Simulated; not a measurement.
# C4H13AlSi: trial inputs and their diagnosis

3 inputs were typed for C4H13AlSi. Each is run as it stands; the log then has to tell whether the result can be used.

Computed with an electronic-structure code, Gaussian basis. Level: the settings change from run to run.

1 further run of the same task is left out (it didn't finish). Runs told in other sessions of the task aren't counted.

### Step 1. The geometry

The structure was relaxed beforehand with PBE0-D4 in a triple-zeta def2 set.

SMILES `C[Si](C)(C)[CH2][AlH2]`, 19 atoms, charge 0, spin multiplicity 1.

Atoms are counted from 1 here; the program's logs count them from 0.

Bond lengths: C1–Si2 1.877 Å, C1–H7 1.094 Å, C1–H8 1.093 Å, C1–H9 1.094 Å, Si2–C3 1.877 Å, Si2–C4 1.877 Å, Si2–C5 1.870 Å, C3–H10 1.094 Å, C3–H11 1.093 Å, C3–H12 1.093 Å, C4–H13 1.094 Å, C4–H14 1.094 Å, C4–H15 1.093 Å, C5–Al6 1.948 Å, C5–H16 1.099 Å, C5–H17 1.099 Å, Al6–H18 1.592 Å, Al6–H19 1.591 Å. Angles: Si2–C1–H7 111.2°, Si2–C1–H8 111.1°, Si2–C1–H9 111.2°, H7–C1–H8 107.5°, H7–C1–H9 108.0°, H8–C1–H9 107.6°, C1–Si2–C3 109.1°, C1–Si2–C4 109.4°, C1–Si2–C5 109.1°, C3–Si2–C4 109.1°, C3–Si2–C5 111.0°, C4–Si2–C5 109.1°, Si2–C3–H10 111.3°, Si2–C3–H11 111.1°, Si2–C3–H12 111.1°, H10–C3–H11 107.8°, H10–C3–H12 107.8°, H11–C3–H12 107.7° and more.

### Step 2. Attempt 1

The input, in.yaml:

```yaml
crystal:
  periodic: [false, false, false]
  atoms:
    - {symbol: C, position_ang: [-0.747353, -1.824206, -0.235030]}
    - {symbol: Si, position_ang: [0.393686, -0.132046, -0.194585]}
    - {symbol: C, position_ang: [2.219749, -0.832589, -0.113401]}
    - {symbol: C, position_ang: [0.081752, 0.623639, -1.794214]}
    - {symbol: C, position_ang: [-0.043137, 0.789239, 1.238449]}
    - {symbol: Al, position_ang: [-1.952613, 1.451535, 1.345480]}
    - {symbol: H, position_ang: [-0.524663, -2.339783, 0.816968]}
    - {symbol: H, position_ang: [-0.374077, -2.445749, -0.886675]}
    - {symbol: H, position_ang: [-1.788248, -1.417877, -0.147187]}
    - {symbol: H, position_ang: [2.372493, -1.415269, -0.966114]}
    - {symbol: H, position_ang: [2.906383, 0.187809, -0.146756]}
    - {symbol: H, position_ang: [2.302515, -1.126001, 0.688336]}
    - {symbol: H, position_ang: [0.626324, 1.674906, -1.767517]}
    - {symbol: H, position_ang: [-1.037594, 1.023337, -1.864583]}
    - {symbol: H, position_ang: [0.423838, 0.054079, -2.545330]}
    - {symbol: H, position_ang: [0.663111, 1.636878, 1.392177]}
    - {symbol: H, position_ang: [0.206926, 0.301203, 2.305024]}
    - {symbol: H, position_ang: [-2.888756, 1.258361, 0.291303]}
    - {symbol: H, position_ang: [-2.370742, 2.576924, 2.656408]}
basis:
  gaussian: {orbitals: pcseg-2}
total_charge: -1
magnetization: {spin_polarized: true, initial_magnetization: 1}
hamiltonian: {xc: {name: HF}}
correlation: {method: mp2, frozen_orbitals: {C: 0}}
scf: {lower_state_search: off}
output: {forces: true}
```

On the command line:

```sh
$ dft run in.yaml --threads 4 --pin off --events-out ev --progress --plain --max-ram 11315MiB
```

Standard output:

```text
Functional definition: HF
  name "HF"
  cite "Fock, Z. Phys. 61, 126 (1930) doi:10.1007/BF01340294"
  parent pbe
  exchange = exact_x
  correlation = 0
these checks for a lower state are left out or cut short: starts, cluster_reference, orbital_swaps, neighbouring_geometries, increment
Error: "frozen_orbitals" has no count for Si
```

Run time: 0.05 s. Hardware: 4 threads of Arm Neoverse V2, shared host.

Diagnosis: Refused before any calculation. Frozen orbitals are typed for one element alone, and the program wants a count for each. It also asks for charge -1 and multiplicity 2, another species or state than the molecule above. Its coordinates are also moved off the relaxed structure (shortest distance 0.86 Å, against 1.09 Å), and have to be restored too. Fix: leave frozen_orbitals out, or give every element a count that its core really has, and set charge and spin to those of the species named.

### Step 3. Attempt 2

The input, in.yaml:

```yaml
crystal:
  periodic: [true, true, true]
  atoms:
    - {symbol: C, position_ang: [-0.734187, -1.751509, -0.091425]}
    - {symbol: Si, position_ang: [0.356282, -0.225655, -0.166919]}
    - {symbol: C, position_ang: [2.156359, -0.755807, -0.130844]}
    - {symbol: C, position_ang: [0.021340, 0.701664, -1.763943]}
    - {symbol: C, position_ang: [-0.044126, 0.886155, 1.282187]}
    - {symbol: Al, position_ang: [-1.878311, 1.530016, 1.407600]}
    - {symbol: H, position_ang: [-0.581289, -2.301786, 0.841480]}
    - {symbol: H, position_ang: [-0.513701, -2.434029, -0.916687]}
    - {symbol: H, position_ang: [-1.793095, -1.485277, -0.157258]}
    - {symbol: H, position_ang: [2.396236, -1.405516, -0.977366]}
    - {symbol: H, position_ang: [2.822048, 0.110519, -0.175363]}
    - {symbol: H, position_ang: [2.386130, -1.304157, 0.786855]}
    - {symbol: H, position_ang: [0.624665, 1.611869, -1.827281]}
    - {symbol: H, position_ang: [-1.031438, 0.987881, -1.842270]}
    - {symbol: H, position_ang: [0.261726, 0.085495, -2.634604]}
    - {symbol: H, position_ang: [0.612608, 1.767676, 1.267866]}
    - {symbol: H, position_ang: [0.189774, 0.371691, 2.224950]}
    - {symbol: H, position_ang: [-2.967967, 1.141478, 0.314318]}
    - {symbol: H, position_ang: [-2.324852, 2.464690, 2.615103]}
basis:
  gaussian: {orbitals: cc-pVTZ, fitting: {mean_field: def2-universal-jkfit}}
total_charge: -1
magnetization: {spin_polarized: true, initial_magnetization: 1}
hamiltonian: {xc: {name: r2SCAN}, dispersion: d3bjatm}
```

Launched as before.

Standard output:

```text
Error: YAML parse error: error: line 2 column 3: crystal: missing field `lattice` (a structure is typed as `lattice` and `atoms`, a molecule's as `atoms` in Å alone, or read from a run's directory, `checkpoint`)
 --> <input>:2:3
  |
1 | crystal:
2 |   periodic: [true, true, true]
  |   ^ crystal: missing field `lattice` (a structure is typed as `lattice` and `atoms`, a molecule's as `atoms` in Å alone, or read from a run's directory, `checkpoint`)
3 |   atoms:
4 |     - {symbol: C, position_ang: [-0.734187, -1.751509, -0.091425]}
  |
```

Run time: 0.05 s. Hardware: 4 threads of Arm Neoverse V2, shared host.

What is wrong: Refused before any calculation. The molecule is marked periodic without a cell. It also asks for charge -1 and multiplicity 2, another species or state than the molecule above. To mend it, set periodic to false, or give a lattice, and set charge and spin to those of the species named.

### Step 4. Attempt 3

The input, in.yaml:

```yaml
crystal:
  periodic: [false, false, false]
  atoms:
    - {symbol: C, position_ang: [-0.734187, -1.751509, -0.091425]}
    - {symbol: Si, position_ang: [0.356282, -0.225655, -0.166919]}
    - {symbol: C, position_ang: [2.156359, -0.755807, -0.130844]}
    - {symbol: C, position_ang: [0.021340, 0.701664, -1.763943]}
    - {symbol: C, position_ang: [-0.044126, 0.886155, 1.282187]}
    - {symbol: Al, position_ang: [-1.878311, 1.530016, 1.407600]}
    - {symbol: H, position_ang: [-0.581289, -2.301786, 0.841480]}
    - {symbol: H, position_ang: [-0.513701, -2.434029, -0.916687]}
    - {symbol: H, position_ang: [-1.793095, -1.485277, -0.157258]}
    - {symbol: H, position_ang: [2.396236, -1.405516, -0.977366]}
    - {symbol: H, position_ang: [2.822048, 0.110519, -0.175363]}
    - {symbol: H, position_ang: [2.386130, -1.304157, 0.786855]}
    - {symbol: H, position_ang: [0.624665, 1.611869, -1.827281]}
    - {symbol: H, position_ang: [-1.031438, 0.987881, -1.842270]}
    - {symbol: H, position_ang: [0.261726, 0.085495, -2.634604]}
    - {symbol: H, position_ang: [0.612608, 1.767676, 1.267866]}
    - {symbol: H, position_ang: [0.189774, 0.371691, 2.224950]}
    - {symbol: H, position_ang: [-2.967967, 1.141478, 0.314318]}
    - {symbol: H, position_ang: [-2.324852, 2.464690, 2.615103]}
basis:
  gaussian: {orbitals: pcseg-2, final_grid: {core_spheres: 1, valence_spheres: 1, degree: 5}}
total_charge: 1
magnetization: {spin_polarized: true, initial_magnetization: 1}
hamiltonian: {xc: {name: r2SCAN}}
output: {forces: true}
```

Launched as before.

Standard output (excerpt; [...] marks lines left out):

```text
Functional definition: r2SCAN
  name "r2SCAN"
  cite "Furness, Kaplan, Ning, Perdew & Sun, J. Phys. Chem. Lett. 11, 8208 (2020) doi:10.1021/acs.jpclett.0c02405"
  cite "Furness, Kaplan, Ning, Perdew & Sun, J. Phys. Chem. Lett. 11, 9248 (2020) doi:10.1021/acs.jpclett.0c03077"
  parent r2scan
[...]
1834 factors; their error is unknown
[...]
mean field -18771.14974325 eV, -689.8270295222 hartree, gradient 2.7e-5 eV, S^2 0.765353; 8 other end points of the search recorded, 0 dependent functions left out
[...]
reference -18771.14991822 eV, -689.8270359523 hartree; 32, 31 occupied and 338, 339 virtual orbitals, 1834 factors
Total energy: -18771.14991822 eV, -689.8270359523 hartree
Atom 0 at    -0.734187    -1.751509    -0.091425 Å, force     2.391227     0.052805     1.062644 eV/Å
Atom 1 at     0.356282    -0.225655    -0.166919 Å, force    -2.226917    -0.438368    -2.084413 eV/Å
[...]
Atom 9 at     2.396236    -1.405516    -0.977366 Å, force    -2.143535     5.483949     7.041908 eV/Å
Atom 10 at     2.822048     0.110519    -0.175363 Å, force    -5.854136    -7.581474     0.604682 eV/Å
Atom 11 at     2.386130    -1.304157     0.786855 Å, force    -1.991393     5.003017    -7.979403 eV/Å
Atom 12 at     0.624665     1.611869    -1.827281 Å, force    -5.769094    -7.543428     0.295335 eV/Å
Atom 13 at    -1.031438     0.987881    -1.842270 Å, force     7.093358    -2.807370     1.672659 eV/Å
Atom 14 at     0.261726     0.085495    -2.634604 Å, force    -2.256046     5.552687     7.306528 eV/Å
Atom 15 at     0.612608     1.767676     1.267866 Å, force    -5.373707    -7.497386     0.810878 eV/Å
Atom 16 at     0.189774     0.371691     2.224950 Å, force    -1.626453     4.913879    -7.695772 eV/Å
Atom 17 at    -2.967967     1.141478     0.314318 Å, force     0.122978    -0.696769    -0.748804 eV/Å
Atom 18 at    -2.324852     2.464690     2.615103 Å, force     0.370018    -0.146424    -0.026325 eV/Å
Dipole moment:    -0.020573     0.437307     0.641102 e Å
```

It took 38 s on 4 threads of Arm Neoverse V2, shared host; peak memory 1.8 GiB.

What is wrong: It ended without an error, which proves nothing about the input. The integration grid is far too coarse. It also asks for charge 1 and multiplicity 2, another species or state than the molecule above. Its energy carries the error of the grid. To mend it, drop final_grid and take the default grid, and set charge and spin to those of the species named.

### Step 5. Summary

```csv
attempt,level,ended,cause,time
1,MP2/pcseg-2,refused,"frozen orbitals are typed for one element alone, and the program wants a count for each",0.05 s
2,r2SCAN/cc-pVTZ,refused,the molecule is marked periodic without a cell,0.05 s
3,r2SCAN/pcseg-2,converged,the integration grid is far too coarse,38 s
```

**Reading.** 2 refused, 1 converged. A refusal costs next to no computing time. The dangerous case is the input that converges on a wrong geometry, charge, spin, basis or grid: often only a look at the input shows it.
